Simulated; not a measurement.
# WHO (sextet): correlated methods under varied settings at a displaced geometry (v2)

Aim: run WHO (sextet) at one geometry under a spread of methods and options, and see what each costs and gives.

Method: the settings change from run to run; program: unnamed code, Gaussian basis.

22 further runs of the same task are left out: 4 for a known fault of the program, 6 that didn't finish, 12 set aside as unsound or not needed. Runs told in other sessions of the task aren't counted.

## (1) The geometry

The geometry is a PBE0/def2-TZVP stationary point (not a proven minimum) with its atoms shifted at random (size 0.100 Å). No spin-orbit coupling is included. Elements past krypton take def2 core potentials.

3 atoms, charge 0, spin multiplicity 6.

Atoms are counted from 1 here; the program's logs count them from 0.

Bond lengths: W1–O2 1.916 Å, O2–H3 0.943 Å. Angles: W1–O2–H3 120.2°.

## (2) HF (ROHF)/def2-SVP

Input file in.yaml:

```yaml
crystal:
  periodic: [false, false, false]
  atoms:
    - {symbol: W, position_ang: [0.013577, 0.005007, 0.164060]}
    - {symbol: O, position_ang: [-0.151297, -0.100230, -1.742193]}
    - {symbol: H, position_ang: [-0.074677, 0.677795, -2.268774]}
basis:
  gaussian: {orbitals: def2-SVP}
magnetization: {spin_polarized: false, initial_magnetization: 5}
hamiltonian: {xc: hf}
output: {orbitals: {seedname: orbitals}}
```

Launch:

```console
dft run in.yaml --threads 1 --pin off --events-out ev --progress --plain --max-ram 2393MiB
```

Standard output:

```text
Functional definition: HF
  name "HF"
  cite "Fock, Z. Phys. 61, 126 (1930) doi:10.1007/BF01340294"
  parent pbe
  exchange = exact_x
  correlation = 0
498 factors; integrals over basis functions are off by at most 7.7e-4 eV
mean field evaluation 1: about -3854.4856 eV, gradient 3.3e1 eV
mean field evaluation 2: about -3854.4915 eV, gradient 3.3e1 eV
mean field evaluation 4: about -3857.2059 eV, gradient 2.9e0 eV
mean field evaluation 8: about -3857.2420 eV, gradient 8.4e-2 eV
mean field evaluation 16: about -3856.5971 eV, gradient 4.4e0 eV
mean field evaluation 32: about -3856.6386 eV, gradient 1.8e0 eV
mean field -3857.24212699 eV, -141.7510336342 hartree, gradient 1.6e-5 eV, S^2 8.750000; 1 other end points of the search recorded, 0 dependent functions left out
reference -3857.24212699 eV, -141.7510336342 hartree; 14, 9 occupied and 37, 42 virtual orbitals, 498 factors
Total energy: -3857.24212699 eV, -141.7510336342 hartree
```

Run time: 0.57 s. Hardware: 1 thread of Arm Neoverse V2, shared host.

## (3) MP2 on UHF/def2-SVP

Edit in.yaml of step 2 so:

```diff
@@ -8,4 +8,4 @@
   gaussian: {orbitals: def2-SVP}
-magnetization: {spin_polarized: false, initial_magnetization: 5}
-hamiltonian: {xc: hf}
-output: {orbitals: {seedname: orbitals}}
+magnetization: {spin_polarized: true, initial_magnetization: 5}
+correlation: {method: mp2, electrons: all}
+output: {forces: true}
```

Launched as before.

Standard output, cut to the lines that bear on the results:

```text
Functional definition: HF
  name "HF"
  cite "Fock, Z. Phys. 61, 126 (1930) doi:10.1007/BF01340294"
  parent pbe
[...]
498 factors; integrals over basis functions are off by at most 7.7e-4 eV
[...]
mean field -3857.39503434 eV, -141.7566528758 hartree, gradient 7.5e-6 eV, S^2 8.761638; 4 other end points of the search recorded, 0 dependent functions left out
reference -3857.39503434 eV, -141.7566528758 hartree; 14, 9 occupied and 37, 42 virtual orbitals, 498 factors
second order -10.56738625 eV of doubles, -0.00000000 eV of singles
[...]
Total energy: -3867.96242059 eV, -142.1449971576 hartree
Atom 0 at     0.013577     0.005007     0.164060 Å, force     0.030056     0.029210     0.328082 eV/Å
Atom 1 at    -0.151297    -0.100230    -1.742193 Å, force    -0.148471    -1.210065     0.443952 eV/Å
Atom 2 at    -0.074677     0.677795    -2.268774 Å, force     0.118415     1.180855    -0.772034 eV/Å
Dipole moment:     0.055295     0.225420     0.271007 e Å
```

It took 1.1 s on 1 thread of Arm Neoverse V2, shared host.

From the report: ⟨S²⟩ of the determinant 8.762 (pure sextet: 8.75).

## (4) HF (ROHF)/def2-SVP

Edit in.yaml of step 3 so:

```diff
@@ -8,4 +8,5 @@
   gaussian: {orbitals: def2-SVP}
-magnetization: {spin_polarized: true, initial_magnetization: 5}
-correlation: {method: mp2, electrons: all}
-output: {forces: true}
+magnetization: {spin_polarized: false, initial_magnetization: 5}
+hamiltonian: {xc: hf}
+accuracy: high
+output: {orbitals: {seedname: orbitals}}
```

The command is unchanged.

Standard output:

```text
Functional definition: HF
  name "HF"
  cite "Fock, Z. Phys. 61, 126 (1930) doi:10.1007/BF01340294"
  parent pbe
  exchange = exact_x
  correlation = 0
1042 factors; integrals over basis functions are off by at most 3.4e-9 eV
mean field evaluation 1: about -3854.3711 eV, gradient 3.3e1 eV
mean field evaluation 2: about -3854.4811 eV, gradient 3.4e1 eV
mean field evaluation 4: about -3857.1957 eV, gradient 3.0e0 eV
mean field evaluation 8: about -3857.2412 eV, gradient 3.9e-1 eV
mean field evaluation 16: about -3857.2422 eV, gradient 3.3e-6 eV
mean field evaluation 32: about -3857.2213 eV, gradient 8.1e-1 eV
mean field evaluation 64: about -3856.3587 eV, gradient 5.0e0 eV
mean field evaluation 96: about -3853.6744 eV, gradient 5.7e0 eV
mean field -3857.24222336 eV, -141.7510371758 hartree, gradient 2.9e-8 eV, S^2 8.750000; 1 other end points of the search recorded, 0 dependent functions left out
reference -3857.24222336 eV, -141.7510371758 hartree; 14, 9 occupied and 37, 42 virtual orbitals, 1042 factors
Total energy: -3857.24222336 eV, -141.7510371758 hartree
```

Run time: 1.3 s. Hardware: 1 thread of Arm Neoverse V2, shared host.

## (5) MP2 on UHF/def2-SVP

Edit in.yaml of step 4 so:

```diff
@@ -8,5 +8,6 @@
   gaussian: {orbitals: def2-SVP}
-magnetization: {spin_polarized: false, initial_magnetization: 5}
-hamiltonian: {xc: hf}
+magnetization: {spin_polarized: true, initial_magnetization: 5}
+correlation: {method: mp2, electrons: outside_noble_gas}
 accuracy: high
-output: {orbitals: {seedname: orbitals}}
+scf: {lower_state_search: off}
+output: {forces: true}
```

Same command.

Standard output, cut to the lines that bear on the results:

```text
Functional definition: HF
  name "HF"
  cite "Fock, Z. Phys. 61, 126 (1930) doi:10.1007/BF01340294"
  parent pbe
[...]
1042 factors; integrals over basis functions are off by at most 3.4e-9 eV
[...]
mean field -3857.39512968 eV, -141.7566563793 hartree, gradient 2.7e-8 eV, S^2 8.761637; 0 other end points of the search recorded, 0 dependent functions left out
5 core orbitals not correlated: weight in the atoms' cores, before any rotation towards them, 0.988 or more for the frozen orbitals, at most 0.010 for the correlated occupied ones
reference -3857.39512968 eV, -141.7566563793 hartree; 9, 4 occupied and 37, 42 virtual orbitals, 1042 factors
second order -7.16444409 eV of doubles, -0.00000000 eV of singles
[...]
Total energy: -3864.55957377 eV, -142.0199448435 hartree
Atom 0 at     0.013577     0.005007     0.164060 Å, force     0.060459     0.032280     0.711238 eV/Å
Atom 1 at    -0.151297    -0.100230    -1.742193 Å, force    -0.174490    -1.203772     0.098761 eV/Å
Atom 2 at    -0.074677     0.677795    -2.268774 Å, force     0.114032     1.171492    -0.809999 eV/Å
Dipole moment:     0.055229     0.219965     0.280727 e Å
Checks for a lower state left out: starts, cluster_reference, orbital_swaps, neighbouring_geometries, increment
```

It took 2.2 s on 1 thread of Arm Neoverse V2, shared host.

From the report: ⟨S²⟩ of the determinant 8.762 (pure sextet: 8.75).

## (6) CCSD on UHF/def2-SVP

Edit in.yaml of step 5 so:

```diff
@@ -9,5 +9,2 @@
 magnetization: {spin_polarized: true, initial_magnetization: 5}
-correlation: {method: mp2, electrons: outside_noble_gas}
-accuracy: high
-scf: {lower_state_search: off}
-output: {forces: true}
+correlation: {method: ccsd, electrons: all}
```

Same command.

Standard output, cut to the lines that bear on the results:

```text
Functional definition: HF
  name "HF"
  cite "Fock, Z. Phys. 61, 126 (1930) doi:10.1007/BF01340294"
  parent pbe
[...]
498 factors; integrals over basis functions are off by at most 7.7e-4 eV
[...]
mean field -3857.39503434 eV, -141.7566528758 hartree, gradient 7.5e-6 eV, S^2 8.761638; 8 other end points of the search recorded, 0 dependent functions left out
determinant -3857.39503434 eV, -141.7566528758 hartree, with singles and doubles -3868.08873836 eV, -142.1496392501 hartree
determinant -3856.33912839 eV, -141.7178490478 hartree, with singles and doubles -3866.94247306 eV, -142.1075147772 hartree
determinant -3855.95489862 eV, -141.7037288641 hartree, with singles and doubles -3866.46065018 eV, -142.0898081129 hartree
determinant -3855.12234634 eV, -141.6731331321 hartree, with singles and doubles -3865.59481260 eV, -142.0579891688 hartree
determinant -3855.12189566 eV, -141.6731165701 hartree, with singles and doubles -3865.59215086 eV, -142.0578913516 hartree
reference -3857.39503434 eV, -141.7566528758 hartree; 14, 9 occupied and 37, 42 virtual orbitals, 498 factors
second order -10.56738625 eV of doubles, -0.00000000 eV of singles
cycle   1  -10.69424915 eV  change   -5.5e-4 eV  update   2.1e-3
[...]
cycle   9  -10.69425394 eV  change   -2.3e-6 eV  update   2.4e-5
Total energy: -3868.08928828 eV, -142.1496594592 hartree
```

Run time: 9 s. Hardware: 1 thread of Arm Neoverse V2, shared host.

From the report: ⟨S²⟩ of the determinant 8.762 (pure sextet: 8.75); correlation -10.6943 eV; T1 0.021; largest double amplitude 0.03.

## (7) The runs in one table

```
               level         correlated  functions  energy (eV)    time
  HF (ROHF)/def2-SVP                            51   -3857.2421  0.57 s
 MP2 on UHF/def2-SVP                all         51   -3867.9624   1.1 s
  HF (ROHF)/def2-SVP                            51   -3857.2422   1.3 s
 MP2 on UHF/def2-SVP  outside noble gas         51   -3864.5596   2.2 s
CCSD on UHF/def2-SVP                all         51   -3868.0893     9 s
```

## (8) Summary of results

| quantity | value |
| --- | --- |
| runs | 5 |
| quickest | HF (ROHF)/def2-SVP, 0.57 s |
| slowest | CCSD on UHF/def2-SVP, 9 s |

In words: Total energies in different bases, with other cores or another treatment of relativity can't be set against each other. CCSD on UHF/def2-SVP took 16 times as long as HF (ROHF)/def2-SVP; the jobs differ in more than the method.
